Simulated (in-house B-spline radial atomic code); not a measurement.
# Ac⁷⁴⁺: excited configurations

How much energy does it take to promote electrons of Ac⁷⁴⁺ to other shells? Each configuration is solved by itself and compared with the reference.

Program: in-house B-spline radial atomic code version 1. Level of theory: Dirac-Hartree-Fock, average of configuration, Fermi nucleus, basis-set limit. These are calculated values, not measurements, unless marked.

## Step 1: The system

```
element       : actinium (Z = 89)
charge        : +74
electrons     : 15
configuration : [Ne] 3s2 3p3
Hamiltonian   : Dirac-Coulomb
nucleus       : Fermi, rms radius 5.670 fm
```

Outer shells as boxes (Hund's rule):

[Ne] 3s2 3p3
```
[Ne] core
3s [↑↓]
3p [↑ ][↑ ][↑ ]
```

The boxes draw the filling by Hund's rule, which heavy ions in jj coupling don't follow; these runs average over all states of the configuration.

The run's settings:

```ini
Z = 89
electrons = 15.0
configuration = [Ne] 3s2 3p3
hamiltonian = dirac
method = hf
spin_polarised = False
nucleus = fermi
rms_radius = 5.669742287528599
mass_number = 227
atomic_mass = 227.027750594
speed_of_light = 137.035999084
```

The reference is known from an earlier run: -18728.781799 hartree in all. Up to eight levels, counted from the top:

| orbital | occupation | energy (eV) | <r> (bohr) |
| --- | --- | --- | --- |
| 1s1/2 | 2 | -114289.0 | 0.01432 |
| 2s1/2 | 2 | -26473.1 | 0.05875 |
| 2p1/2 | 2 | -25777.4 | 0.04783 |
| 2p3/2 | 4 | -22448.8 | 0.05728 |
| 3s1/2 | 2 | -10596.3 | 0.1444 |
| 3p1/2 | 1 | -10352.9 | 0.1348 |
| 3p3/2 | 2 | -9460.86 | 0.1489 |

## Step 2: [Ne] 3s2 3p2 6p1

Settings: those of step 1 with these lines changed.

```diff
@@ -2,3 +2,3 @@
 electrons = 15.0
-configuration = [Ne] 3s2 3p3
+configuration = [Ne] 3s2 3p2 6p1
 hamiltonian = dirac
```

From the run's result record (rounded, not every field):

```text
status: converged
scf [iteration, energy, orbital gradient]:
  - [1, -18401.1108086, 17.8]
  - [2, -18453.8380461, 0.561]
  - [3, -18453.8915171, 0.27]
  - [4, -18453.9039518, 0.13]
  - [5, -18453.9077091, 0.00494]
  - [6, -18453.9077141, 3.82e-06]
  - [7, -18453.9077141, 1.64e-08]
energy [hartree]: {"total": -18453.9077141, "kinetic": 23282.3873811, "nuclear": -42993.5511833, "coulomb": 1449.37440339, "exact_exchange": -192.1183154}
breit [hartree]: {"gaunt": 28.81268, "retardation": -2.577064, "frequency_dependence": -0.7200142}
qed [hartree]: {"self_energy": 28.92615, "uehling": -6.936735, "wichmann_kroll": 0.3547033}
recoil [hartree]: 0.03185924
total_with_corrections [hartree]: -18406.0161348
orbitals [hartree, bohr; first row names the columns]:
  - ["name", "occ", "eps", "<r>"]
  - ["1s1/2", 2.0, -4207.2079, 0.014323]
  - ["2s1/2", 2.0, -978.68972, 0.058708]
  - ["2p1/2", 2.0, -953.32612, 0.047794]
  - ["2p3/2", 4.0, -830.77139, 0.057228]
  - ["3s1/2", 2.0, -393.03422, 0.144]
  - ["3p1/2", 0.66667, -384.67258, 0.13429]
  - ["3p3/2", 1.3333, -351.67149, 0.14831]
  - ["6p1/2", 0.33333, -86.141303, 0.63877]
  - ["6p3/2", 0.66667, -82.489172, 0.66778]
sum_r [bohr^k]: {"-1": 483.1837, "1": 1.703938, "2": 0.6127999}
energy_minus_base [hartree]: 274.874085
energy_minus_base_with_corrections [hartree]: 274.36753
```

It took 0.21 s on 1 thread, shared host.

energy_minus_base is the energy less that of the reference run.

## Step 3: [He] 2s2 2p5 3s2 3p3 5d1

Settings: those of step 2 with these lines changed.

```diff
@@ -2,3 +2,3 @@
 electrons = 15.0
-configuration = [Ne] 3s2 3p2 6p1
+configuration = [He] 2s2 2p5 3s2 3p3 5d1
 hamiltonian = dirac
```

From the record:

```text
status: converged
scf [iteration, energy, orbital gradient]:
  - [1, -17928.7939301, 16.3]
  - [2, -17980.470165, 0.445]
  - [3, -17980.5127676, 0.215]
  - [4, -17980.5227383, 0.104]
  - [5, -17980.5257812, 0.00357]
  - [6, -17980.5257844, 5.67e-06]
  - [7, -17980.5257844, 4.43e-08]
energy [hartree]: {"total": -17980.5257844, "kinetic": 22720.3001704, "nuclear": -41886.0821349, "coulomb": 1359.11377326, "exact_exchange": -173.857593124}
breit [hartree]: {"gaunt": 26.93268, "retardation": -2.379787, "frequency_dependence": -0.6340522}
qed [hartree]: {"self_energy": 28.8119, "uehling": -6.930816, "wichmann_kroll": 0.3541622}
recoil [hartree]: 0.03182437
total_with_corrections [hartree]: -17934.3398749
orbitals [hartree, bohr; first row names the columns]:
  - ["name", "occ", "eps", "<r>"]
  - ["1s1/2", 2.0, -4218.6386, 0.014317]
  - ["2s1/2", 2.0, -983.87526, 0.058545]
  - ["2p1/2", 1.6667, -960.72798, 0.047568]
  - ["2p3/2", 3.3333, -837.3137, 0.056929]
  - ["3s1/2", 2.0, -394.59625, 0.14341]
  - ["3p1/2", 1.0, -386.12201, 0.13371]
  - ["3p3/2", 2.0, -352.72854, 0.14773]
  - ["5d3/2", 0.4, -118.12148, 0.43514]
  - ["5d5/2", 0.6, -116.60446, 0.44157]
sum_r [bohr^k]: {"-1": 470.7402, "1": 1.569756, "2": 0.3644955}
energy_minus_base [hartree]: 748.256015
energy_minus_base_with_corrections [hartree]: 746.04379
```

It took 0.33 s on 1 thread, shared host.

Radial density 4πr²n(r) and radial functions P(r) = rR(r):

| r (bohr) | 4πr²n | 2p3/2 | 3p3/2 | 5d5/2 |
| --- | --- | --- | --- | --- |
| 0.00122 | 24.90 | 0.0288 | 0.0170 | 0.0001 |
| 0.00178 | 40.11 | 0.0574 | 0.0338 | 0.0002 |
| 0.00259 | 61.45 | 0.1126 | 0.0662 | 0.0005 |
| 0.00377 | 88.09 | 0.2175 | 0.1275 | 0.0016 |
| 0.00549 | 114.8 | 0.4107 | 0.2400 | 0.0045 |
| 0.00800 | 131.0 | 0.7504 | 0.4356 | 0.0127 |
| 0.0116 | 126.9 | 1.2962 | 0.7430 | 0.0338 |
| 0.0170 | 108.5 | 2.1155 | 1.1810 | 0.0882 |
| 0.0247 | 106.7 | 3.0819 | 1.6244 | 0.2091 |
| 0.0360 | 130.1 | 3.8825 | 1.7689 | 0.4459 |
| 0.0524 | 121.4 | 3.9460 | 1.1031 | 0.7934 |
| 0.0763 | 65.13 | 2.9448 | -0.6045 | 1.0309 |
| 0.111 | 46.80 | 1.4094 | -2.4558 | 0.6084 |
| 0.162 | 37.86 | 0.3493 | -2.7299 | -0.6849 |
| 0.236 | 8.977 | 0.0338 | -1.3451 | -1.1698 |
| 0.343 | 0.8463 | 0.0008 | -0.2525 | 0.7404 |
| 0.500 | 3.284 | 0.0000 | -0.0121 | 1.8173 |
| 0.729 | 0.3215 | 0.0000 | -0.0001 | 0.5806 |
| 1.06 | 0.0008517 | 0.0000 | 0.0000 | 0.0304 |
| 1.55 | 1.513e-08 | 0.0000 | 0.0000 | 0.0001 |

Clear maxima of the radial density (full grid of the record): 0.0097, 0.043, 0.50 bohr.

## Step 4: [Ne] 3s2 3p2 5d1

Settings: those of step 3 with these lines changed.

```diff
@@ -2,3 +2,3 @@
 electrons = 15.0
-configuration = [He] 2s2 2p5 3s2 3p3 5d1
+configuration = [Ne] 3s2 3p2 5d1
 hamiltonian = dirac
```

From the record:

```text
status: converged
scf [iteration, energy, orbital gradient]:
  - [1, -18434.228127, 17.7]
  - [2, -18487.0093533, 0.612]
  - [3, -18487.0739347, 0.294]
  - [4, -18487.0888452, 0.141]
  - [5, -18487.0933091, 0.00574]
  - [6, -18487.0933162, 6.17e-06]
  - [7, -18487.0933162, 4.15e-08]
energy [hartree]: {"total": -18487.0933162, "kinetic": 23312.281076, "nuclear": -43069.417669, "coulomb": 1462.29632609, "exact_exchange": -192.253049251}
breit [hartree]: {"gaunt": 28.7985, "retardation": -2.577785, "frequency_dependence": -0.7171624}
qed [hartree]: {"self_energy": 28.9187, "uehling": -6.935724, "wichmann_kroll": 0.354641}
recoil [hartree]: 0.03191563
total_with_corrections [hartree]: -18439.2202282
orbitals [hartree, bohr; first row names the columns]:
  - ["name", "occ", "eps", "<r>"]
  - ["1s1/2", 2.0, -4206.2996, 0.014323]
  - ["2s1/2", 2.0, -977.73205, 0.058711]
  - ["2p1/2", 2.0, -952.36343, 0.047796]
  - ["2p3/2", 4.0, -829.81163, 0.057232]
  - ["3s1/2", 2.0, -392.21354, 0.14404]
  - ["3p1/2", 0.66667, -383.8311, 0.13435]
  - ["3p3/2", 1.3333, -350.85479, 0.14838]
  - ["5d3/2", 0.4, -117.78839, 0.43639]
  - ["5d5/2", 0.6, -116.29533, 0.44277]
sum_r [bohr^k]: {"-1": 484.0361, "1": 1.486286, "2": 0.3466188}
energy_minus_base [hartree]: 241.688483
energy_minus_base_with_corrections [hartree]: 241.163437
```

It took 0.33 s on 1 thread, shared host.

## Step 5: Configuration [Ne] 3s2 3p2 5p1

Settings: those of step 4 with these lines changed.

```diff
@@ -2,3 +2,3 @@
 electrons = 15.0
-configuration = [Ne] 3s2 3p2 5d1
+configuration = [Ne] 3s2 3p2 5p1
 hamiltonian = dirac
```

From the record:

```text
status: converged
scf [iteration, energy, orbital gradient]:
  - [1, -18439.6590194, 17.9]
  - [2, -18492.2484164, 0.578]
  - [3, -18492.3051052, 0.278]
  - [4, -18492.3182574, 0.134]
  - [5, -18492.3222198, 0.0052]
  - [6, -18492.3222254, 4.21e-06]
  - [7, -18492.3222254, 3.29e-08]
energy [hartree]: {"total": -18492.3222254, "kinetic": 23325.481254, "nuclear": -43087.3341702, "coulomb": 1461.82460363, "exact_exchange": -192.293912827}
breit [hartree]: {"gaunt": 28.86693, "retardation": -2.586762, "frequency_dependence": -0.7221991}
qed [hartree]: {"self_energy": 28.93161, "uehling": -6.937057, "wichmann_kroll": 0.3547285}
recoil [hartree]: 0.03189124
total_with_corrections [hartree]: -18444.3830829
orbitals [hartree, bohr; first row names the columns]:
  - ["name", "occ", "eps", "<r>"]
  - ["1s1/2", 2.0, -4206.1885, 0.014323]
  - ["2s1/2", 2.0, -977.79301, 0.058712]
  - ["2p1/2", 2.0, -952.40897, 0.047797]
  - ["2p3/2", 4.0, -829.87562, 0.057232]
  - ["3s1/2", 2.0, -392.27603, 0.14403]
  - ["3p1/2", 0.66667, -383.90619, 0.1343]
  - ["3p3/2", 1.3333, -350.92281, 0.14831]
  - ["5p1/2", 0.33333, -126.41673, 0.43091]
  - ["5p3/2", 0.66667, -119.97396, 0.45497]
sum_r [bohr^k]: {"-1": 484.2374, "1": 1.492887, "2": 0.3517047}
energy_minus_base [hartree]: 236.459574
energy_minus_base_with_corrections [hartree]: 236.000582
```

Run time: 0.25 s. Hardware: 1 thread, shared host.

## Step 6: Configuration [He] 2s2 2p5 3s2 3p3 6s1

Settings: those of step 5 with these lines changed.

```diff
@@ -2,3 +2,3 @@
 electrons = 15.0
-configuration = [Ne] 3s2 3p2 5p1
+configuration = [He] 2s2 2p5 3s2 3p3 6s1
 hamiltonian = dirac
```

From the record:

```text
status: converged
scf [iteration, energy, orbital gradient]:
  - [1, -17898.9969956, 16.3]
  - [2, -17950.659991, 0.444]
  - [3, -17950.7045372, 0.214]
  - [4, -17950.7149454, 0.104]
  - [5, -17950.7181149, 0.00366]
  - [6, -17950.7181184, 5.42e-06]
  - [7, -17950.7181184, 1.66e-08]
energy [hartree]: {"total": -17950.7181184, "kinetic": 22700.7408077, "nuclear": -41824.0902263, "coulomb": 1346.44365009, "exact_exchange": -173.812349878}
breit [hartree]: {"gaunt": 26.93372, "retardation": -2.375676, "frequency_dependence": -0.6333034}
qed [hartree]: {"self_energy": 28.86493, "uehling": -6.943855, "wichmann_kroll": 0.3547945}
recoil [hartree]: 0.03183879
total_with_corrections [hartree]: -17904.4856658
orbitals [hartree, bohr; first row names the columns]:
  - ["name", "occ", "eps", "<r>"]
  - ["1s1/2", 2.0, -4219.5598, 0.014317]
  - ["2s1/2", 2.0, -984.84769, 0.058541]
  - ["2p1/2", 1.6667, -961.68738, 0.047566]
  - ["2p3/2", 3.3333, -838.26811, 0.056925]
  - ["3s1/2", 2.0, -395.41816, 0.14336]
  - ["3p1/2", 1.0, -386.94358, 0.13366]
  - ["3p3/2", 2.0, -353.52483, 0.14767]
  - ["6s1/2", 1.0, -87.40289, 0.64265]
sum_r [bohr^k]: {"-1": 470.0439, "1": 1.773118, "2": 0.6074951}
energy_minus_base [hartree]: 778.063681
energy_minus_base_with_corrections [hartree]: 775.897999
```

Wall time 0.24 s (1 thread, shared host).

## Step 7: The excitation energies

| net move | configuration | energy above the reference (eV) | with Breit, QED, recoil (eV) | largest <r> (bohr) |
| --- | --- | --- | --- | --- |
| 3p → 5p | [Ne] 3s2 3p2 5p1 | 6434.39 | 6421.90 | 0.455 |
| 3p → 5d | [Ne] 3s2 3p2 5d1 | 6576.68 | 6562.39 | 0.443 |
| 3p → 6p | [Ne] 3s2 3p2 6p1 | 7479.70 | 7465.92 | 0.668 |
| 2p → 5d | [He] 2s2 2p5 3s2 3p3 5d1 | 20361.1 | 20300.9 | 0.442 |
| 2p → 6s | [He] 2s2 2p5 3s2 3p3 6s1 | 21172.2 | 21113.3 | 0.643 |

Quantum defects of the promoted electron, δ = n − ζ/√(−2ε) with ζ = 75 and ε its orbital energy in hartree:

| promotion | δ |
| --- | --- |
| 3p → 5p | 0.201 |
| 3p → 5d | 0.095 |
| 3p → 6p | 0.203 |
| 2p → 5d | 0.102 |
| 2p → 6s | 0.327 |

What this shows: The energies run from 6434.39 eV (3p → 5p) to 21172.2 eV (2p → 6s). Koopmans' estimate of the ionisation threshold is 9460.86 eV; 2 configurations exceed it by over 2 % and could autoionise. Of those tabulated, the defect is largest for 6s (0.33) and least for 5d (0.09); at this charge much of the defect is relativistic. Two partly filled shells share a symmetry and can mix in the average, which may lower the energy, for: 3p → 5p; 3p → 6p; 2p → 5d; 2p → 6s. These are averages over configurations, without correlation, not spectroscopic levels.
